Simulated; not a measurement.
# [TaO2F2]-: single points with varied inputs

Aim: run [TaO2F2]- under a spread of inputs, and see what each costs and gives.

Method: the settings change from run to run; program: unnamed code, Gaussian basis.

**1. The molecule**

An earlier PBE-D4/def2-SVPD relaxation fixed the geometry. Ta takes a core potential in def2 sets; no spin-orbit term is included.

5 atoms, charge -1, spin multiplicity 1.

Atoms are counted from 1 here; the program's logs count them from 0.

Bond lengths: Ta1–O2 1.788 Å, Ta1–O3 1.788 Å, Ta1–F4 1.965 Å, Ta1–F5 1.965 Å. Angles: O2–Ta1–O3 107.8°, O2–Ta1–F4 109.3°, O2–Ta1–F5 109.3°, O3–Ta1–F4 109.3°, O3–Ta1–F5 109.3°, F4–Ta1–F5 111.6°.

As a file:

```xyz
5

Ta    0.01711   -0.00007    0.01196
O     0.05264   -0.01666    1.79909
O     1.70740    0.00913   -0.56962
F    -0.89222    1.62912   -0.60556
F    -0.88493   -1.62152   -0.63588
```

**2. SPW92/def2-TZVP**

Set apart from the defaults: charge -2, multiplicity 2.

The input, in.yaml:

```yaml
crystal:
  periodic: [false, false, false]
  atoms:
    - {symbol: Ta, position_ang: [0.017115, -0.000066, 0.011958]}
    - {symbol: O, position_ang: [0.052642, -0.016660, 1.799091]}
    - {symbol: O, position_ang: [1.707403, 0.009132, -0.569617]}
    - {symbol: F, position_ang: [-0.892220, 1.629121, -0.605556]}
    - {symbol: F, position_ang: [-0.884930, -1.621516, -0.635876]}
basis:
  gaussian: {orbitals: def2-TZVP}
total_charge: -2
magnetization: {spin_polarized: true, initial_magnetization: 1}
hamiltonian: {xc: {name: SPW92}}
output: {forces: true}
```

The run is started by

```bash
$ dft run in.yaml --threads 4 --pin off --events-out ev --progress --plain --max-ram 3916MiB
```

Log:

```text
Functional definition: SPW92
  name "SPW92"
  cite "Dirac, Proc. Camb. Phil. Soc. 26, 376 (1930) doi:10.1017/S0305004100016108"
  cite "Slater, Phys. Rev. 81, 385 (1951) doi:10.1103/PhysRev.81.385"
  cite "Perdew & Wang, Phys. Rev. B 45, 13244 (1992) doi:10.1103/PhysRevB.45.13244"
  exchange = slater_x
  correlation = pw_c
951 factors; their error is unknown
mean field evaluation 1: about -11010.5260 eV, gradient 5.7e1 eV
mean field evaluation 2: about -10690.6981 eV, gradient 2.6e2 eV
mean field evaluation 4: about -11020.3888 eV, gradient 2.5e1 eV
mean field evaluation 8: about -11022.4398 eV, gradient 1.7e-1 eV
mean field evaluation 16: about -11022.4299 eV, gradient 5.9e-4 eV
mean field -11022.42991342 eV, -405.0668280470 hartree, gradient 1.9e-5 eV, S^2 0.750816; 1 other end points of the search recorded, 0 dependent functions left out
the calculation of the forces begins
reference -11022.42995085 eV, -405.0668294225 hartree; 25, 24 occupied and 139, 140 virtual orbitals, 951 factors
Total energy: -11022.42995085 eV, -405.0668294225 hartree
Atom 0 at     0.017115    -0.000066     0.011958 Å, force    -0.205205     0.000821    -0.143416 eV/Å
Atom 1 at     0.052642    -0.016660     1.799091 Å, force    -0.017060     0.001557    -0.170322 eV/Å
Atom 2 at     1.707403     0.009132    -0.569617 Å, force    -0.165853    -0.000757     0.042610 eV/Å
Atom 3 at    -0.892220     1.629121    -0.605556 Å, force     0.194524    -0.210286     0.133604 eV/Å
Atom 4 at    -0.884930    -1.621516    -0.635876 Å, force     0.193594     0.208665     0.137523 eV/Å
Dipole moment:    -0.206851     0.000886    -0.144497 e Å
```

Run time: 1 s. Hardware: 4 threads of AMD EPYC 9B45, shared host.

Largest force 0.316 eV/Å, ⟨S²⟩ 0.751.

**3. PBE0/def2-TZVP**

This run has multiplicity 3, coordinates scaled by 1.12, D3(BJ) dispersion, the search for lower states set to light.

The input, in.yaml:

```yaml
crystal:
  periodic: [false, false, false]
  atoms:
    - {symbol: Ta, position_ang: [0.019169, -0.000074, 0.013393]}
    - {symbol: O, position_ang: [0.058959, -0.018659, 2.014982]}
    - {symbol: O, position_ang: [1.912291, 0.010228, -0.637971]}
    - {symbol: F, position_ang: [-0.999286, 1.824615, -0.678223]}
    - {symbol: F, position_ang: [-0.991121, -1.816098, -0.712181]}
basis:
  gaussian: {orbitals: def2-TZVP}
total_charge: -1
magnetization: {spin_polarized: true, initial_magnetization: 2}
hamiltonian: {xc: {name: PBE0}, dispersion: d3bj}
scf: {lower_state_search: light}
output: {forces: true}
```

Same command.

Log, cut to the lines that bear on the results:

```text
Functional definition: PBE0
  name "PBE0"
  cite "Adamo & Barone, J. Chem. Phys. 110, 6158 (1999) doi:10.1063/1.478522"
  cite "Perdew, Burke & Ernzerhof, Phys. Rev. Lett. 77, 3865 (1996) doi:10.1103/PhysRevLett.77.3865"
  parent pbe
[...]
1022 factors; their error is unknown
[...]
mean field -11077.04652768 eV, -407.0739516005 hartree, gradient 9.8e-6 eV, S^2 2.045838; 6 other end points of the search recorded, 0 dependent functions left out
[...]
reference -11077.04655550 eV, -407.0739526230 hartree; 25, 23 occupied and 139, 141 virtual orbitals, 1022 factors
Total energy: -11077.11321191 eV, -407.0764022008 hartree
Atom 0 at     0.019169    -0.000074     0.013393 Å, force     1.708664    -0.007409     1.193642 eV/Å
Atom 1 at     0.058959    -0.018659     2.014982 Å, force    -0.163593     0.036811    -3.981724 eV/Å
Atom 2 at     1.912291     0.010228    -0.637971 Å, force    -3.794906    -0.019820     1.216437 eV/Å
Atom 3 at    -0.999286     1.824615    -0.678223 Å, force     1.130343    -2.427571     0.763235 eV/Å
Atom 4 at    -0.991121    -1.816098    -0.712181 Å, force     1.119492     2.417989     0.808410 eV/Å
Dipole moment:    -0.041159     0.000189    -0.028755 e Å
```

It took 6 s on 4 threads of AMD EPYC 9B45, shared host; peak memory 0.64 GiB.

Largest force 3.985 eV/Å, ⟨S²⟩ 2.046.

**4. PBE0/def2-mTZVP**

Options: atoms shaken by 0.08 Å, finite nuclei, relativity set to scalar.

The input, in.yaml:

```yaml
crystal:
  periodic: [false, false, false]
  atoms:
    - {symbol: Ta, position_ang: [-0.062871, -0.102850, 0.028649]}
    - {symbol: O, position_ang: [0.084827, -0.067510, 1.791130]}
    - {symbol: O, position_ang: [1.876503, 0.065134, -0.478586]}
    - {symbol: F, position_ang: [-0.822037, 1.691233, -0.534657]}
    - {symbol: F, position_ang: [-0.938102, -1.575797, -0.587982]}
basis:
  gaussian: {orbitals: def2-mTZVP, nuclear_model: gaussian}
total_charge: -1
hamiltonian: {xc: {name: PBE0}, pseudopotentials: {relativity: scalar}}
scf: {omitted_lower_state_checks: [starts]}
output: {forces: true}
```

The command is unchanged.

Log, cut to the lines that bear on the results:

```text
Functional definition: PBE0
  name "PBE0"
  cite "Adamo & Barone, J. Chem. Phys. 110, 6158 (1999) doi:10.1063/1.478522"
  cite "Perdew, Burke & Ernzerhof, Phys. Rev. Lett. 77, 3865 (1996) doi:10.1103/PhysRevLett.77.3865"
  parent pbe
[...]
1001 factors; their error is unknown
[...]
mean field -11088.08889397 eV, -407.4797510768 hartree, gradient 5.3e-5 eV, S^2 0.000000; 0 other end points of the search recorded, 0 dependent functions left out
[...]
reference -11088.08892264 eV, -407.4797521305 hartree; 24, 24 occupied and 98, 98 virtual orbitals, 1001 factors
Total energy: -11088.08892264 eV, -407.4797521305 hartree
Relativity: scalar
Atom 0 at    -0.062871    -0.102850     0.028649 Å, force     8.262852     5.900781     0.794933 eV/Å
Atom 1 at     0.084827    -0.067510     1.791130 Å, force    -0.937892    -0.448774    -0.934222 eV/Å
Atom 2 at     1.876503     0.065134    -0.478586 Å, force    -5.863239    -1.014796     0.870027 eV/Å
Atom 3 at    -0.822037     1.691233    -0.534657 Å, force     0.161760    -1.600787     0.362735 eV/Å
Atom 4 at    -0.938102    -1.575797    -0.587982 Å, force    -1.623482    -2.836423    -1.093474 eV/Å
Dipole moment:    -0.921672    -0.359826    -0.270858 e Å
Checks for a lower state left out: starts
```

Wall time 0.65 s (4 threads of AMD EPYC 9B45, shared host).

Largest force 10.185 eV/Å.

**5. B97/def2-mTZVPP**

The input, in.yaml:

```yaml
crystal:
  periodic: [false, false, false]
  atoms:
    - {symbol: Ta, position_ang: [0.017115, -0.000066, 0.011958]}
    - {symbol: O, position_ang: [0.052642, -0.016660, 1.799091]}
    - {symbol: O, position_ang: [1.707403, 0.009132, -0.569617]}
    - {symbol: F, position_ang: [-0.892220, 1.629121, -0.605556]}
    - {symbol: F, position_ang: [-0.884930, -1.621516, -0.635876]}
basis:
  gaussian: {orbitals: def2-mTZVPP}
total_charge: -1
hamiltonian: {xc: {name: B97}}
scf: {omitted_lower_state_checks: [starts]}
output: {forces: true}
```

Same command.

Log, cut to the lines that bear on the results:

```text
Functional definition: B97
  name "B97"
  cite "Becke, J. Chem. Phys. 107, 8554 (1997) doi:10.1063/1.475007"
[...]
      + integral(e_c_pw_opposite_spin*poly(b97_u_opposite, cos0, cos1, cos2))
[...]
970 factors; their error is unknown
[...]
mean field -11089.22814828 eV, -407.5216179003 hartree, gradient 8.6e-5 eV, S^2 0.000000; 0 other end points of the search recorded, 0 dependent functions left out
[...]
reference -11089.22817107 eV, -407.5216187379 hartree; 24, 24 occupied and 108, 108 virtual orbitals, 970 factors
Total energy: -11089.22817107 eV, -407.5216187379 hartree
Atom 0 at     0.017115    -0.000066     0.011958 Å, force     0.446395    -0.002044     0.311709 eV/Å
Atom 1 at     0.052642    -0.016660     1.799091 Å, force    -0.069257     0.004297    -0.475425 eV/Å
Atom 2 at     1.707403     0.009132    -0.569617 Å, force    -0.470305    -0.001931     0.098602 eV/Å
Atom 3 at    -0.892220     1.629121    -0.605556 Å, force     0.046970    -0.173038     0.030931 eV/Å
Atom 4 at    -0.884930    -1.621516    -0.635876 Å, force     0.046197     0.172716     0.034183 eV/Å
Dipole moment:    -0.461990     0.001990    -0.322714 e Å
Checks for a lower state left out: starts
```

Run time: 1.5 s. Hardware: 4 threads of AMD EPYC 9B45, shared host.

Largest force 0.544 eV/Å.

**6. The runs in one table**

```
          level  charge  multiplicity  geometry  functions  energy (eV)    time
SPW92/def2-TZVP      -2             2   relaxed        164   -11022.430     1 s
 PBE0/def2-TZVP      -1             3    scaled        164   -11077.113     6 s
PBE0/def2-mTZVP      -1             1    shaken        122   -11088.089  0.65 s
B97/def2-mTZVPP      -1             1   relaxed        132   -11089.228   1.5 s
```

**7. What came out**

```
quantity                    value
    runs                        4
quickest  PBE0/def2-mTZVP, 0.65 s
 slowest      PBE0/def2-TZVP, 6 s
```

In words: The runs differ in state or geometry as well as level, so their energies can't be set against each other. PBE0/def2-TZVP took 9 times as long as PBE0/def2-mTZVP. The jobs differ in tasks and options as well as level. At the PBE-D4/def2-SVPD geometry and in the same state, the sound runs without point charges leave forces up to 0.54 eV/Å (B97/def2-mTZVPP), against 10.2 eV/Å where the atoms were moved.

A small anion of this charge may not be bound in the gas phase; the finite basis can hold electrons that would leave.
